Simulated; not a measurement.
# SnH₃I (SMILES [SnH3][I]): one structure at several levels

A test off equilibrium: a structure displaced at random from a GFN2-xTB minimum is computed at several levels, and each is set against CCSD(T).

Method: single points in def2-TZVPP; program: unnamed code, Gaussian basis.

Correlated methods freeze the cores. Filled d shells of the heavier atoms are correlated. Core potentials replace the inner electrons past krypton, and spin-orbit coupling is left out.

## 1. Starting geometry

5 atoms, charge 0, spin multiplicity 1.

Atoms are counted from 1 here; the program's logs count them from 0.

Bond lengths: Sn1–I2 2.588 Å, Sn1–H3 1.741 Å, Sn1–H4 1.636 Å, Sn1–H5 1.580 Å. Angles: I2–Sn1–H3 110.6°, I2–Sn1–H4 104.5°, I2–Sn1–H5 105.9°, H3–Sn1–H4 104.0°, H3–Sn1–H5 111.1°, H4–Sn1–H5 120.5°.

Coordinates:

```xyz
5
charge 0, multiplicity 1
Sn   -0.0683    0.0416   -0.1429
I     1.9724   -1.0137    1.0483
H    -1.4730   -0.0099    0.8842
H    -0.4238   -1.0039   -1.3502
H     0.3432    1.5317   -0.4680
```

## 2. CCSD(T)/def2-TZVPP

run/in.yaml reads:

```yaml
crystal:
  periodic: [false, false, false]
  atoms:
    - {symbol: Sn, position_ang: [-0.068300, 0.041600, -0.142900]}
    - {symbol: I, position_ang: [1.972400, -1.013700, 1.048300]}
    - {symbol: H, position_ang: [-1.473000, -0.009900, 0.884200]}
    - {symbol: H, position_ang: [-0.423800, -1.003900, -1.350200]}
    - {symbol: H, position_ang: [0.343200, 1.531700, -0.468000]}
basis:
  gaussian: {orbitals: def2-TZVPP}
correlation: {method: ccsd_t}
output: {forces: true}
```

No record of the launch command was kept for these runs.

What it wrote, shortened:

```text
Functional definition: HF
  name "HF"
  cite "Fock, Z. Phys. 61, 126 (1930) doi:10.1007/BF01340294"
  parent pbe
[...]
1180 factors; integrals over basis functions are off by at most 6.3e-4 eV
[...]
mean field -13926.12452192 eV, -511.7756367143 hartree, gradient 3.0e-6 eV, S^2 0.000000; 0 other end points of the search recorded, 0 dependent functions left out
8 core orbitals not correlated: weight in the atoms' cores, before any rotation towards them, 1.000 or more for the frozen orbitals, at most 0.000 for the correlated occupied ones
reference -13926.12452192 eV, -511.7756367143 hartree; 17, 17 occupied and 117, 117 virtual orbitals, 1180 factors
second order -22.71982248 eV of doubles, -0.00000000 eV of singles
cycle   1  -21.55696476 eV  change     1.2e0 eV  update   9.5e-2
[...]
cycle  10  -22.15882311 eV  change    5.2e-6 eV  update   3.1e-6
perturbative correction -0.50828497 eV, -0.0186791280 hartree
[...]
Total energy: -13948.79163000 eV, -512.6086375719 hartree
Atom 0 at    -0.068300     0.041600    -0.142900 Å, force    -1.783143    -1.115953     1.060077 eV/Å
Atom 1 at     1.972400    -1.013700     1.048300 Å, force     0.887260    -0.460226     0.611953 eV/Å
Atom 2 at    -1.473000    -0.009900     0.884200 Å, force     0.554420     0.095113    -0.211102 eV/Å
Atom 3 at    -0.423800    -1.003900    -1.350200 Å, force    -0.109899    -0.372786    -0.871076 eV/Å
Atom 4 at     0.343200     1.531700    -0.468000 Å, force     0.451362     1.853853    -0.589853 eV/Å
Dipole moment:    -0.224904     0.190034    -0.214314 e Å
```

Run time: 36 s. Hardware: 8 threads, shared host; peak memory 2.3 GiB.

## 3. PBE0-D4/def2-TZVPP

Edit run/in.yaml of step 2 so:

```diff
@@ -10,3 +10,3 @@
   gaussian: {orbitals: def2-TZVPP}
-correlation: {method: ccsd_t}
-output: {forces: true}
+hamiltonian: {xc: pbe0, dispersion: d4}
+output: {forces: true, orbitals: {seedname: orbitals}}
```

The log in run was not kept; the run's report gives a total energy of -13982.362529 eV.

Wall time 0.55 s (8 threads, shared host); peak memory 0.32 GiB.

## 4. wB97M-V/def2-TZVPP

Edit run/in.yaml of step 3 so:

```diff
@@ -10,3 +10,3 @@
   gaussian: {orbitals: def2-TZVPP}
-hamiltonian: {xc: pbe0, dispersion: d4}
-output: {forces: true, orbitals: {seedname: orbitals}}
+hamiltonian: {xc: {name: wB97M-V}}
+output: {forces: true}
```

The log in run was not kept; the run's report gives a total energy of -13979.731611 eV.

It took 1.4 s on 8 threads, shared host; peak memory 0.43 GiB.

## 5. r2SCAN-D4/def2-TZVPP

Edit run/in.yaml of step 4 so:

```diff
@@ -10,3 +10,3 @@
   gaussian: {orbitals: def2-TZVPP}
-hamiltonian: {xc: {name: wB97M-V}}
+hamiltonian: {xc: r2scan, dispersion: d4}
 output: {forces: true}
```

The log in run was not kept; the run's report gives a total energy of -13987.158285 eV.

Wall time 0.65 s (8 threads, shared host); peak memory 0.21 GiB.

## 6. PBE-D4/def2-TZVPP

Edit run/in.yaml of step 5 so:

```diff
@@ -10,3 +10,3 @@
   gaussian: {orbitals: def2-TZVPP}
-hamiltonian: {xc: r2scan, dispersion: d4}
+hamiltonian: {xc: pbe, dispersion: d4}
 output: {forces: true}
```

The log in run was not kept; the run's report gives a total energy of -13981.197203 eV.

Wall time 0.4 s (8 threads, shared host); peak memory 0.18 GiB.

## 7. SPW92/def2-TZVPP

Edit run/in.yaml of step 6 so:

```diff
@@ -10,3 +10,3 @@
   gaussian: {orbitals: def2-TZVPP}
-hamiltonian: {xc: pbe, dispersion: d4}
+hamiltonian: {xc: lda}
 output: {forces: true}
```

The log in run was not kept; the run's report gives a total energy of -13960.421160 eV.

Run time: 0.4 s. Hardware: 8 threads, shared host; peak memory 0.16 GiB.

## 8. LC-wPBE/def2-TZVPP

Edit run/in.yaml of step 7 so:

```diff
@@ -10,3 +10,3 @@
   gaussian: {orbitals: def2-TZVPP}
-hamiltonian: {xc: lda}
+hamiltonian: {xc: {name: LC-wPBE}}
 output: {forces: true}
```

What it wrote, shortened:

```text
Functional definition: LC-wPBE
  name "LC-wPBE"
  cite "Vydrov & Scuseria, J. Chem. Phys. 125, 234109 (2006) doi:10.1063/1.2409292"
  cite "Heyd & Scuseria, J. Chem. Phys. 120, 7274 (2004) doi:10.1063/1.1668634"
  cite "Ernzerhof & Perdew, J. Chem. Phys. 109, 3313 (1998) doi:10.1063/1.476928"
  cite "Perdew, Burke & Ernzerhof, Phys. Rev. Lett. 77, 3865 (1996) doi:10.1103/PhysRevLett.77.3865"
[... 1 set-up line as earlier in the session ...]
[...]
932 factors; their error is unknown
302 factors; integrals over basis functions are off by at most 1.9e-4 eV
[...]
mean field -13983.97101463 eV, -513.9014561118 hartree, gradient 2.0e-5 eV, S^2 0.000000; 0 other end points of the search recorded, 0 dependent functions left out
[...]
reference -13983.97101464 eV, -513.9014561120 hartree; 25, 25 occupied and 117, 117 virtual orbitals, 932 factors
Total energy: -13983.97101464 eV, -513.9014561120 hartree
Atom 0 at    -0.068300     0.041600    -0.142900 Å, force    -1.681932    -1.206746     1.157937 eV/Å
Atom 1 at     1.972400    -1.013700     1.048300 Å, force     0.679864    -0.354112     0.494170 eV/Å
Atom 2 at    -1.473000    -0.009900     0.884200 Å, force     0.616952     0.090400    -0.227680 eV/Å
Atom 3 at    -0.423800    -1.003900    -1.350200 Å, force    -0.082207    -0.361930    -0.845793 eV/Å
Atom 4 at     0.343200     1.531700    -0.468000 Å, force     0.467324     1.832388    -0.578635 eV/Å
Dipole moment:    -0.242445     0.200357    -0.226242 e Å
```

Run time: 0.55 s. Hardware: 8 threads, shared host; peak memory 0.22 GiB.

## 9. The levels compared

```tsv
method	RMS force component (eV/Å)	RMS error against CCSD(T) (eV/Å)	angle to CCSD(T) forces (°)	dipole (D)
CCSD(T)	0.901	reference	reference	1.75
PBE0-D4	0.925	0.072	4.3	1.75
wB97M-V	0.905	0.025	1.6	1.82
r2SCAN-D4	0.918	0.066	4.0	1.75
PBE-D4	0.964	0.159	9.0	1.64
SPW92	0.868	0.121	7.6	1.71
LC-wPBE	0.882	0.083	5.2	1.86
```

Energy less the free neutral atoms in their ground states at the same level (atoms from separate runs):

Differences are taken before rounding.

```tsv
method	rung	energy less atoms (kJ/mol)	from CCSD(T) (kJ/mol)
SPW92	LDA	-1177.0	-153.0
PBE-D4	GGA	-1013.0	+11.0
r2SCAN-D4	meta-GGA	-1032.0	-8.0
PBE0-D4	hybrid	-1017.2	+6.9
LC-wPBE	range-separated hybrid	-1014.2	+9.8
wB97M-V	range-separated hybrid	-1029.5	-5.5
Hartree-Fock	wavefunction	-729.2	+294.9
MP2	wavefunction	-1000.2	+23.9
CCSD	wavefunction	-1009.5	+14.6
CCSD(T)	wavefunction	-1024.0	0
```

Cost and force error (times from a shared host):

```tsv
method	time	RMS force error (eV/Å)
CCSD(T)	36 s	0
PBE0-D4	0.55 s	0.072
wB97M-V	1.4 s	0.025
r2SCAN-D4	0.65 s	0.066
PBE-D4	0.4 s	0.159
SPW92	0.4 s	0.121
LC-wPBE	0.55 s	0.083
```

## 10. Outcome

| quantity | value |
| --- | --- |
| energy less free atoms, CCSD(T)/def2-TZVPP | -1024.0 kJ/mol |
| RMS force component | 0.868 to 0.964 eV/Å over the methods |
| RMS force error | PBE0-D4 0.072, wB97M-V 0.025, r2SCAN-D4 0.066, PBE-D4 0.159, SPW92 0.121, LC-wPBE 0.083 eV/Å |
| HOMO and LUMO, PBE0-D4 | -7.57 and -0.96 eV |
| T1 diagnostic | 0.010 |

In words: Against CCSD(T) the functionals' energies less atoms differ by -153.0 to +11.0 kJ/mol, PBE-D4 by +11.0 kJ/mol. The reference is not at the basis limit: in triple zeta CCSD(T) underbinds, which counts against methods that bind more; the gaps are no ranking. On forces the order runs from wB97M-V to PBE-D4. Frozen-core CCSD(T) forces in triple zeta carry basis errors of their own, and this is one geometry, so small gaps rank nothing.
